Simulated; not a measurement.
# C6H11F: one molecule under many settings

Aim: run C6H11F under a spread of inputs, and see what each costs and gives.

Computed with an electronic-structure code, Gaussian basis. Level: the settings change from run to run.

### 1 The molecule

The structure was relaxed beforehand with PBE0-D4 in a triple-zeta def2 set.

SMILES `FC1CCCCC1`, 18 atoms, charge 0, spin multiplicity 1.

Atoms are counted from 1 here; the program's logs count them from 0.

Bond lengths: F1–C2 1.399 Å, C2–C3 1.514 Å, C2–C7 1.514 Å, C2–H8 1.095 Å, C3–C4 1.523 Å, C3–H9 1.097 Å, C3–H10 1.093 Å, C4–C5 1.523 Å, C4–H11 1.095 Å, C4–H12 1.094 Å, C5–C6 1.523 Å, C5–H13 1.098 Å, C5–H14 1.094 Å, C6–C7 1.523 Å, C6–H15 1.095 Å, C6–H16 1.094 Å, C7–H17 1.093 Å, C7–H18 1.097 Å. Angles: F1–C2–C3 108.5°, F1–C2–C7 108.5°, F1–C2–H8 106.0°, C3–C2–C7 112.6°, C3–C2–H8 110.5°, C7–C2–H8 110.5°, C2–C3–C4 111.9°, C2–C3–H9 107.7°, C2–C3–H10 109.1°, C4–C3–H9 109.9°, C4–C3–H10 111.1°, H9–C3–H10 106.9°, C3–C4–C5 111.3°, C3–C4–H11 109.0°, C3–C4–H12 109.8°, C5–C4–H11 109.3°, C5–C4–H12 110.6°, H11–C4–H12 106.7° and more.

### 2 wPBEh/cc-pVTZ-DK

Options: multiplicity 3, a point charge of -1.00 e beside it.

The input, in.yaml:

```yaml
crystal:
  periodic: [false, false, false]
  atoms:
    - {symbol: F, position_ang: [-2.175798, 0.166510, -0.408501]}
    - {symbol: C, position_ang: [-1.294309, 0.027159, 0.668867]}
    - {symbol: C, position_ang: [-0.535182, -1.272326, 0.502187]}
    - {symbol: C, position_ang: [0.406082, -1.231545, -0.694358]}
    - {symbol: C, position_ang: [1.343712, -0.034166, -0.618644]}
    - {symbol: C, position_ang: [0.560236, 1.265864, -0.497461]}
    - {symbol: C, position_ang: [-0.380472, 1.234083, 0.699793]}
    - {symbol: H, position_ang: [-1.918928, -0.005174, 1.567999]}
    - {symbol: H, position_ang: [0.036398, -1.444344, 1.422060]}
    - {symbol: H, position_ang: [-1.250212, -2.094663, 0.412970]}
    - {symbol: H, position_ang: [-0.186673, -1.170193, -1.613095]}
    - {symbol: H, position_ang: [0.975744, -2.163359, -0.749935]}
    - {symbol: H, position_ang: [2.003910, -0.143541, 0.251770]}
    - {symbol: H, position_ang: [1.991929, -0.004758, -1.499157]}
    - {symbol: H, position_ang: [-0.026693, 1.421609, -1.408757]}
    - {symbol: H, position_ang: [1.240027, 2.118229, -0.412374]}
    - {symbol: H, position_ang: [-0.988738, 2.141418, 0.746945]}
    - {symbol: H, position_ang: [0.198956, 1.189218, 1.629691]}
basis:
  gaussian: {orbitals: cc-pVTZ-DK, point_charges: [{charge: -1.00, position_ang: [6.259, 0.316, -0.479]}]}
magnetization: {spin_polarized: true, initial_magnetization: 2}
hamiltonian: {xc: {name: wPBEh}}
output: {forces: true}
```

Started as:

```bash
> dft run in.yaml --threads 2 --pin off --events-out ev --progress --plain --max-ram 32768MiB --backend cuda --devices 0, --max-vram 18GiB
```

The log of the run, cut to the lines that bear on the results:

```text
Functional definition: wPBEh
  name "wPBEh"
  cite "Heyd, Scuseria & Ernzerhof, J. Chem. Phys. 118, 8207 (2003) doi:10.1063/1.1564060"
  cite "Krukau, Vydrov, Izmaylov & Scuseria, J. Chem. Phys. 125, 224106 (2006) doi:10.1063/1.2404663"
  cite "Heyd & Scuseria, J. Chem. Phys. 120, 7274 (2004) doi:10.1063/1.1668634"
  cite "Ernzerhof & Perdew, J. Chem. Phys. 109, 3313 (1998) doi:10.1063/1.476928"
  cite "Perdew, Burke & Ernzerhof, Phys. Rev. Lett. 77, 3865 (1996) doi:10.1103/PhysRevLett.77.3865"
  parent pbe
[...]
1850 factors; their error is unknown
133 factors; integrals over basis functions are off by at most 2.2e-7 eV
[...]
mean field -9109.54477009 eV, -334.7695956296 hartree, gradient 6.2e-7 eV, S^2 2.003098; 10 other end points of the search recorded, 0 dependent functions left out
[...]
reference -9109.54482505 eV, -334.7695976494 hartree; 29, 27 occupied and 335, 337 virtual orbitals, 1850 factors
Total energy: -9109.54482505 eV, -334.7695976494 hartree
Relativity: scalar
Atom 0 at    -2.175798     0.166510    -0.408501 Å, force    -0.153510    -0.048256     0.938948 eV/Å
Atom 1 at    -1.294309     0.027159     0.668867 Å, force     3.608646    -0.052254    -5.124750 eV/Å
Atom 2 at    -0.535182    -1.272326     0.502187 Å, force    -1.208145     0.649296     1.707026 eV/Å
Atom 3 at     0.406082    -1.231545    -0.694358 Å, force     0.678547     0.781974    -1.960448 eV/Å
Atom 4 at     1.343712    -0.034166    -0.618644 Å, force    -1.431774     0.020130     1.985226 eV/Å
Atom 5 at     0.560236     1.265864    -0.497461 Å, force     0.612894    -0.724972    -2.072886 eV/Å
Atom 6 at    -0.380472     1.234083     0.699793 Å, force    -1.219931    -0.412347     1.682809 eV/Å
Atom 7 at    -1.918928    -0.005174     1.567999 Å, force    -1.244814    -0.053125     2.174118 eV/Å
Atom 8 at     0.036398    -1.444344     1.422060 Å, force     0.082724     0.018764     0.420545 eV/Å
Atom 9 at    -1.250212    -2.094663     0.412970 Å, force    -0.033151    -0.433654    -0.226966 eV/Å
Atom 10 at    -0.186673    -1.170193    -1.613095 Å, force    -0.034855    -0.039484     0.118276 eV/Å
Atom 11 at     0.975744    -2.163359    -0.749935 Å, force    -0.003439    -0.383813     0.349692 eV/Å
Atom 12 at     2.003910    -0.143541     0.251770 Å, force     0.130240     0.028552    -0.223903 eV/Å
Atom 13 at     1.991929    -0.004758    -1.499157 Å, force     0.246286     0.016106    -0.555842 eV/Å
Atom 14 at    -0.026693     1.421609    -1.408757 Å, force    -0.024145     0.012403     0.119336 eV/Å
Atom 15 at     1.240027     2.118229    -0.412374 Å, force     0.031105     0.312156     0.447757 eV/Å
Atom 16 at    -0.988738     2.141418     0.746945 Å, force     0.042514     0.417216    -0.135059 eV/Å
Atom 17 at     0.198956     1.189218     1.629691 Å, force     0.047508    -0.104897     0.389446 eV/Å
Dipole moment:     1.085873     0.077493    -0.794747 e Å
```

It took 55 s on 1 × H100 (card shared with other runs) with 2 threads of AMD EPYC 7R13, shared host; peak host memory 1.2 GiB.

Largest force 6.268 eV/Å, dipole 6.47 D, ⟨S²⟩ 2.003.

### 3 MP2/6-31++G**

This run has charge +1, multiplicity 2.

Changes to in.yaml since step 2:

```diff
@@ -22,5 +22,6 @@
 basis:
-  gaussian: {orbitals: cc-pVTZ-DK, point_charges: [{charge: -1.00, position_ang: [6.259, 0.316, -0.479]}]}
-magnetization: {spin_polarized: true, initial_magnetization: 2}
-hamiltonian: {xc: {name: wPBEh}}
-output: {forces: true}
+  gaussian: {orbitals: "6-31++G**"}
+total_charge: 1
+magnetization: {spin_polarized: true, initial_magnetization: 1}
+hamiltonian: {xc: {name: HF}}
+correlation: {method: mp2}
```

Started as:

```bash
> dft run in.yaml --threads 2 --pin off --events-out ev --progress --plain --max-ram 32768MiB --backend cpu
```

The log of the run, cut to the lines that bear on the results:

```text
Functional definition: HF
  name "HF"
  cite "Fock, Z. Phys. 61, 126 (1930) doi:10.1007/BF01340294"
  parent pbe
[...]
1792 factors; integrals over basis functions are off by at most 1.1e-3 eV
[...]
mean field -9053.01489769 eV, -332.6921611364 hartree, gradient 4.0e-8 eV, S^2 0.766817; 14 other end points of the search recorded, 0 dependent functions left out
7 core orbitals not correlated: weight in the atoms' cores, before any rotation towards them, 1.000 or more for the frozen orbitals, at most 0.000 for the correlated occupied ones
reference -9053.01489769 eV, -332.6921611364 hartree; 21, 20 occupied and 171, 172 virtual orbitals, 1792 factors
second order -27.91616372 eV of doubles, -0.00000000 eV of singles
Total energy: -9080.93106142 eV, -333.7180612309 hartree
```

It took 80 s on 2 threads of AMD EPYC 7R13, shared host.

⟨S²⟩ 0.767.

### 4 SPW92/def2-TZVPP

Options: high accuracy.

Changes to in.yaml since step 3:

```diff
@@ -22,6 +22,5 @@
 basis:
-  gaussian: {orbitals: "6-31++G**"}
-total_charge: 1
-magnetization: {spin_polarized: true, initial_magnetization: 1}
-hamiltonian: {xc: {name: HF}}
-correlation: {method: mp2}
+  gaussian: {orbitals: def2-TZVPP}
+hamiltonian: {xc: {name: SPW92}}
+accuracy: high
+output: {forces: true}
```

Started as:

```bash
> dft run in.yaml --threads 2 --pin off --events-out ev --progress --plain --max-ram 32768MiB --backend cuda --devices 0, --max-vram 18GiB
```

The log of the run, cut to the lines that bear on the results:

```text
Functional definition: SPW92
  name "SPW92"
  cite "Dirac, Proc. Camb. Phil. Soc. 26, 376 (1930) doi:10.1017/S0305004100016108"
  cite "Slater, Phys. Rev. 81, 385 (1951) doi:10.1103/PhysRev.81.385"
  cite "Perdew & Wang, Phys. Rev. B 45, 13244 (1992) doi:10.1103/PhysRevB.45.13244"
[...]
6751 factors; integrals over basis functions are off by at most 5.2e-8 eV
[...]
mean field -9045.02976644 eV, -332.3987129751 hartree, gradient 1.8e-8 eV, S^2 0.000000; 0 other end points of the search recorded, 0 dependent functions left out
[...]
reference -9045.02977060 eV, -332.3987131282 hartree; 28, 28 occupied and 343, 343 virtual orbitals, 6751 factors
Total energy: -9045.02977060 eV, -332.3987131282 hartree
Atom 0 at    -2.175798     0.166510    -0.408501 Å, force     0.114417    -0.007947     0.011222 eV/Å
[...]
Atom 8 at     0.036398    -1.444344     1.422060 Å, force     0.164297    -0.033552     0.252139 eV/Å
Atom 9 at    -1.250212    -2.094663     0.412970 Å, force    -0.207301    -0.209809    -0.019748 eV/Å
Atom 10 at    -0.186673    -1.170193    -1.613095 Å, force    -0.184958     0.042994    -0.250695 eV/Å
Atom 11 at     0.975744    -2.163359    -0.749935 Å, force     0.141823    -0.242262    -0.020586 eV/Å
Atom 12 at     2.003910    -0.143541     0.251770 Å, force     0.158972    -0.029785     0.253322 eV/Å
Atom 13 at     1.991929    -0.004758    -1.499157 Å, force     0.172462     0.007161    -0.225853 eV/Å
Atom 14 at    -0.026693     1.421609    -1.408757 Å, force    -0.186402     0.019604    -0.252539 eV/Å
Atom 15 at     1.240027     2.118229    -0.412374 Å, force     0.170562     0.223332     0.016121 eV/Å
Atom 16 at    -0.988738     2.141418     0.746945 Å, force    -0.179902     0.234065     0.015247 eV/Å
Atom 17 at     0.198956     1.189218     1.629691 Å, force     0.164729    -0.026559     0.252691 eV/Å
Dipole moment:     0.275501    -0.034630     0.223544 e Å
```

Run time: 16 s. Hardware: 1 × H100 (card shared with other runs) with 2 threads of AMD EPYC 7R13, shared host; peak host memory 1.6 GiB.

Largest force 0.620 eV/Å, dipole 1.71 D.

### 5 B2GP-PLYP/aug-pcseg-2

Options: charge -1, multiplicity 2, coordinates scaled by 1.12, a grid of angular degree 47, high accuracy, the search for lower states set to light.

The input, in.yaml:

```yaml
crystal:
  periodic: [false, false, false]
  atoms:
    - {symbol: F, position_ang: [-2.436893, 0.186491, -0.457522]}
    - {symbol: C, position_ang: [-1.449627, 0.030419, 0.749131]}
    - {symbol: C, position_ang: [-0.599404, -1.425005, 0.562449]}
    - {symbol: C, position_ang: [0.454812, -1.379331, -0.777681]}
    - {symbol: C, position_ang: [1.504958, -0.038266, -0.692881]}
    - {symbol: C, position_ang: [0.627464, 1.417768, -0.557156]}
    - {symbol: C, position_ang: [-0.426129, 1.382173, 0.783768]}
    - {symbol: H, position_ang: [-2.149199, -0.005794, 1.756158]}
    - {symbol: H, position_ang: [0.040765, -1.617665, 1.592707]}
    - {symbol: H, position_ang: [-1.400238, -2.346023, 0.462527]}
    - {symbol: H, position_ang: [-0.209073, -1.310617, -1.806667]}
    - {symbol: H, position_ang: [1.092833, -2.422962, -0.839927]}
    - {symbol: H, position_ang: [2.244379, -0.160766, 0.281982]}
    - {symbol: H, position_ang: [2.230961, -0.005329, -1.679056]}
    - {symbol: H, position_ang: [-0.029896, 1.592202, -1.577808]}
    - {symbol: H, position_ang: [1.388830, 2.372416, -0.461858]}
    - {symbol: H, position_ang: [-1.107386, 2.398388, 0.836578]}
    - {symbol: H, position_ang: [0.222831, 1.331924, 1.825253]}
basis:
  gaussian: {orbitals: aug-pcseg-2, final_grid: {core_spheres: 20, valence_spheres: 16, degree: 47}}
total_charge: -1
magnetization: {spin_polarized: true, initial_magnetization: 1}
hamiltonian: {xc: {name: B2GP-PLYP}}
accuracy: high
scf: {lower_state_search: light}
output: {forces: true}
```

The command is unchanged.

The log of the run, cut to the lines that bear on the results:

```text
Functional definition: B2GP-PLYP
  name "B2GP-PLYP"
  cite "Karton, Tarnopolsky, Lamère, Schatz & Martin, J. Phys. Chem. A 112, 12868 (2008) doi:10.1021/jp801805p"
  cite "Becke, Phys. Rev. A 38, 3098 (1988) doi:10.1103/PhysRevA.38.3098"
  cite "Lee, Yang & Parr, Phys. Rev. B 37, 785 (1988) doi:10.1103/PhysRevB.37.785"
[...]
8599 factors; integrals over basis functions are off by at most 3.6e-9 eV
[...]
mean field -9092.43672090 eV, -334.1408864182 hartree, gradient 7.2e-8 eV, S^2 0.750060; 14 other end points of the search recorded, 0 dependent functions left out
7 core orbitals not correlated: weight in the atoms' cores, before any rotation towards them, 1.000 or more for the frozen orbitals, at most 0.000 for the correlated occupied ones
reference -9092.43674527 eV, -334.1408873135 hartree; 22, 21 occupied and 546, 547 virtual orbitals, 8599 factors
[...]
Atom 8 at     0.040765    -1.617665     1.592707 Å, force    -1.650470     0.649421    -2.690634 eV/Å
Atom 9 at    -1.400238    -2.346023     0.462527 Å, force     2.067668     2.467478     0.162178 eV/Å
Atom 10 at    -0.209073    -1.310617    -1.806667 Å, force     1.719718    -0.090049     2.801765 eV/Å
Atom 11 at     1.092833    -2.422962    -0.839927 Å, force    -1.602455     2.744727     0.310004 eV/Å
Atom 12 at     2.244379    -0.160766     0.281982 Å, force    -2.049563     0.326440    -2.535879 eV/Å
Atom 13 at     2.230961    -0.005329    -1.679056 Å, force    -1.983763    -0.074168     2.493859 eV/Å
Atom 14 at    -0.029896     1.592202    -1.577808 Å, force     1.690751    -0.559331     2.764766 eV/Å
Atom 15 at     1.388830     2.372416    -0.461858 Å, force    -1.928829    -2.542772    -0.106864 eV/Å
Atom 16 at    -1.107386     2.398388     0.836578 Å, force     1.748917    -2.696533    -0.244955 eV/Å
Atom 17 at     0.222831     1.331924     1.825253 Å, force    -1.691466    -0.014749    -2.742997 eV/Å
Dipole moment:    -0.921670     0.143818    -1.102564 e Å
```

It took 5.3 min on 1 × H100 (card shared with other runs) with 2 threads of AMD EPYC 7R13, shared host; peak host memory 16 GiB.

Largest force 3.494 eV/Å, ⟨S²⟩ 0.750.

### 6 RPBE/cc-pVTZ-DK

Options: a grid of angular degree 47, D3(BJ) with three-body dispersion.

The input, in.yaml:

```yaml
crystal:
  periodic: [false, false, false]
  atoms:
    - {symbol: F, position_ang: [-2.175798, 0.166510, -0.408501]}
    - {symbol: C, position_ang: [-1.294309, 0.027159, 0.668867]}
    - {symbol: C, position_ang: [-0.535182, -1.272326, 0.502187]}
    - {symbol: C, position_ang: [0.406082, -1.231545, -0.694358]}
    - {symbol: C, position_ang: [1.343712, -0.034166, -0.618644]}
    - {symbol: C, position_ang: [0.560236, 1.265864, -0.497461]}
    - {symbol: C, position_ang: [-0.380472, 1.234083, 0.699793]}
    - {symbol: H, position_ang: [-1.918928, -0.005174, 1.567999]}
    - {symbol: H, position_ang: [0.036398, -1.444344, 1.422060]}
    - {symbol: H, position_ang: [-1.250212, -2.094663, 0.412970]}
    - {symbol: H, position_ang: [-0.186673, -1.170193, -1.613095]}
    - {symbol: H, position_ang: [0.975744, -2.163359, -0.749935]}
    - {symbol: H, position_ang: [2.003910, -0.143541, 0.251770]}
    - {symbol: H, position_ang: [1.991929, -0.004758, -1.499157]}
    - {symbol: H, position_ang: [-0.026693, 1.421609, -1.408757]}
    - {symbol: H, position_ang: [1.240027, 2.118229, -0.412374]}
    - {symbol: H, position_ang: [-0.988738, 2.141418, 0.746945]}
    - {symbol: H, position_ang: [0.198956, 1.189218, 1.629691]}
basis:
  gaussian: {orbitals: cc-pVTZ-DK, final_grid: {core_spheres: 20, valence_spheres: 16, degree: 47}}
hamiltonian: {xc: {name: RPBE}, dispersion: d3bjatm}
```

The command is unchanged.

The log of the run:

```text
Functional definition: RPBE
  name "RPBE"
  cite "Hammer, Hansen & Nørskov, Phys. Rev. B 59, 7413 (1999) doi:10.1103/PhysRevB.59.7413"
  cite "Perdew, Burke & Ernzerhof, Phys. Rev. Lett. 77, 3865 (1996) doi:10.1103/PhysRevLett.77.3865"
  parameter kappa = 0.804
  parameter beta = 0.06672455060314922
  exchange = rpbe_x(kappa = kappa, mu = beta*pi^2/3)
  correlation = pbe_c(beta = beta)
1796 factors; their error is unknown
mean field evaluation 1: about -9109.3831 eV, gradient 8.5e1 eV
mean field evaluation 2: about -9070.3262 eV, gradient 1.5e2 eV
mean field evaluation 4: about -9126.8335 eV, gradient 8.1e0 eV
mean field evaluation 8: about -9126.9313 eV, gradient 4.3e-1 eV
mean field evaluation 16: about -9126.8799 eV, gradient 4.0e-4 eV
mean field -9126.87988527 eV, -335.4066493624 hartree, gradient 7.7e-5 eV, S^2 0.000000; 0 other end points of the search recorded, 0 dependent functions left out
reference -9126.87993121 eV, -335.4066510505 hartree; 28, 28 occupied and 336, 336 virtual orbitals, 1796 factors
Total energy: -9128.81925775 eV, -335.4779199863 hartree
Relativity: scalar
```

Wall time 5.5 s (1 × H100 (card shared with other runs) with 2 threads of AMD EPYC 7R13, shared host); peak host memory 0.9 GiB.

### 7 LC-wPBE/6-31G*

Changes to in.yaml since step 6:

```diff
@@ -22,3 +22,4 @@
 basis:
-  gaussian: {orbitals: cc-pVTZ-DK, final_grid: {core_spheres: 20, valence_spheres: 16, degree: 47}}
-hamiltonian: {xc: {name: RPBE}, dispersion: d3bjatm}
+  gaussian: {orbitals: "6-31G*"}
+hamiltonian: {xc: {name: LC-wPBE}}
+output: {forces: true}
```

Started as:

```bash
> dft run in.yaml --threads 2 --pin off --events-out ev --progress --plain --max-ram 32768MiB --backend cpu
```

The log of the run, cut to the lines that bear on the results:

```text
Functional definition: LC-wPBE
  name "LC-wPBE"
  cite "Vydrov & Scuseria, J. Chem. Phys. 125, 234109 (2006) doi:10.1063/1.2409292"
  cite "Heyd & Scuseria, J. Chem. Phys. 120, 7274 (2004) doi:10.1063/1.1668634"
  cite "Ernzerhof & Perdew, J. Chem. Phys. 109, 3313 (1998) doi:10.1063/1.476928"
  cite "Perdew, Burke & Ernzerhof, Phys. Rev. Lett. 77, 3865 (1996) doi:10.1103/PhysRevLett.77.3865"
  parent pbe
[...]
1610 factors; their error is unknown
520 factors; integrals over basis functions are off by at most 1.0e-5 eV
[...]
mean field -9113.71165753 eV, -334.9227259186 hartree, gradient 3.0e-5 eV, S^2 0.000000; 0 other end points of the search recorded, 0 dependent functions left out
[...]
reference -9113.71165753 eV, -334.9227259187 hartree; 28, 28 occupied and 99, 99 virtual orbitals, 1610 factors
Total energy: -9113.71165753 eV, -334.9227259187 hartree
[...]
Atom 8 at     0.036398    -1.444344     1.422060 Å, force     0.034321    -0.020990     0.013826 eV/Å
Atom 9 at    -1.250212    -2.094663     0.412970 Å, force    -0.029736    -0.023898    -0.018589 eV/Å
Atom 10 at    -0.186673    -1.170193    -1.613095 Å, force    -0.043643     0.016213    -0.012477 eV/Å
Atom 11 at     0.975744    -2.163359    -0.749935 Å, force     0.030267    -0.040014    -0.001045 eV/Å
Atom 12 at     2.003910    -0.143541     0.251770 Å, force     0.015042    -0.002885     0.024813 eV/Å
Atom 13 at     1.991929    -0.004758    -1.499157 Å, force     0.026516     0.001658    -0.041796 eV/Å
Atom 14 at    -0.026693     1.421609    -1.408757 Å, force    -0.045175    -0.008609    -0.014434 eV/Å
Atom 15 at     1.240027     2.118229    -0.412374 Å, force     0.034940     0.035684     0.004923 eV/Å
Atom 16 at    -0.988738     2.141418     0.746945 Å, force    -0.026411     0.029960    -0.014343 eV/Å
Atom 17 at     0.198956     1.189218     1.629691 Å, force     0.036494     0.014220     0.016602 eV/Å
Dipole moment:     0.248712    -0.032581     0.218537 e Å
```

Wall time 3.3 s (2 threads of AMD EPYC 7R13, shared host).

Largest force 0.257 eV/Å, dipole 1.60 D.

### 8 RPA/def2-SVPD

This run has atoms shaken by 0.08 Å, the search for lower states set to full.

The input, in.yaml:

```yaml
crystal:
  periodic: [false, false, false]
  atoms:
    - {symbol: F, position_ang: [-2.097101, 0.053656, -0.516012]}
    - {symbol: C, position_ang: [-1.316402, -0.069126, 0.630372]}
    - {symbol: C, position_ang: [-0.759811, -1.164095, 0.702540]}
    - {symbol: C, position_ang: [0.381799, -1.152677, -0.806117]}
    - {symbol: C, position_ang: [1.316650, 0.024538, -0.582185]}
    - {symbol: C, position_ang: [0.551716, 1.234840, -0.651281]}
    - {symbol: C, position_ang: [-0.521023, 1.265719, 0.706591]}
    - {symbol: H, position_ang: [-1.992458, 0.069736, 1.555624]}
    - {symbol: H, position_ang: [0.059102, -1.405049, 1.375306]}
    - {symbol: H, position_ang: [-1.102989, -2.011212, 0.497126]}
    - {symbol: H, position_ang: [-0.017591, -1.201196, -1.581648]}
    - {symbol: H, position_ang: [0.854923, -2.182209, -0.725494]}
    - {symbol: H, position_ang: [1.985421, -0.064430, 0.222410]}
    - {symbol: H, position_ang: [1.853937, 0.068875, -1.514496]}
    - {symbol: H, position_ang: [0.096661, 1.362568, -1.485487]}
    - {symbol: H, position_ang: [1.188434, 2.262133, -0.403344]}
    - {symbol: H, position_ang: [-0.914346, 2.182071, 0.882992]}
    - {symbol: H, position_ang: [0.244246, 1.172277, 1.604068]}
basis:
  gaussian: {orbitals: def2-SVPD}
hamiltonian: {xc: {name: HF}}
correlation: {method: rpa}
scf: {lower_state_search: full}
```

The command is unchanged.

The log of the run:

```text
Functional definition: HF
  name "HF"
  cite "Fock, Z. Phys. 61, 126 (1930) doi:10.1007/BF01340294"
  parent pbe
  exchange = exact_x
  correlation = 0
2302 factors; integrals over basis functions are off by at most 9.2e-4 eV
mean field evaluation 1: about -9043.9833 eV, gradient 4.0e1 eV
mean field evaluation 2: about -9044.4564 eV, gradient 4.0e1 eV
mean field evaluation 4: about -9048.8721 eV, gradient 5.5e0 eV
mean field evaluation 8: about -9048.9604 eV, gradient 2.7e-1 eV
mean field -9048.96074977 eV, -332.5431739483 hartree, gradient 5.9e-6 eV, S^2 0.000000; 0 other end points of the search recorded, 0 dependent functions left out
7 core orbitals not correlated: weight in the atoms' cores, before any rotation towards them, 1.000 or more for the frozen orbitals, at most 0.000 for the correlated occupied ones
reference -9048.96074977 eV, -332.5431739483 hartree; 21, 21 occupied and 203, 203 virtual orbitals, 2302 factors
Total energy: -9083.37950407 eV, -333.8080398389 hartree
```

Wall time 13 s (2 threads of AMD EPYC 7R13, shared host); peak memory 0.91 GiB.

[end of part 1 of 2]
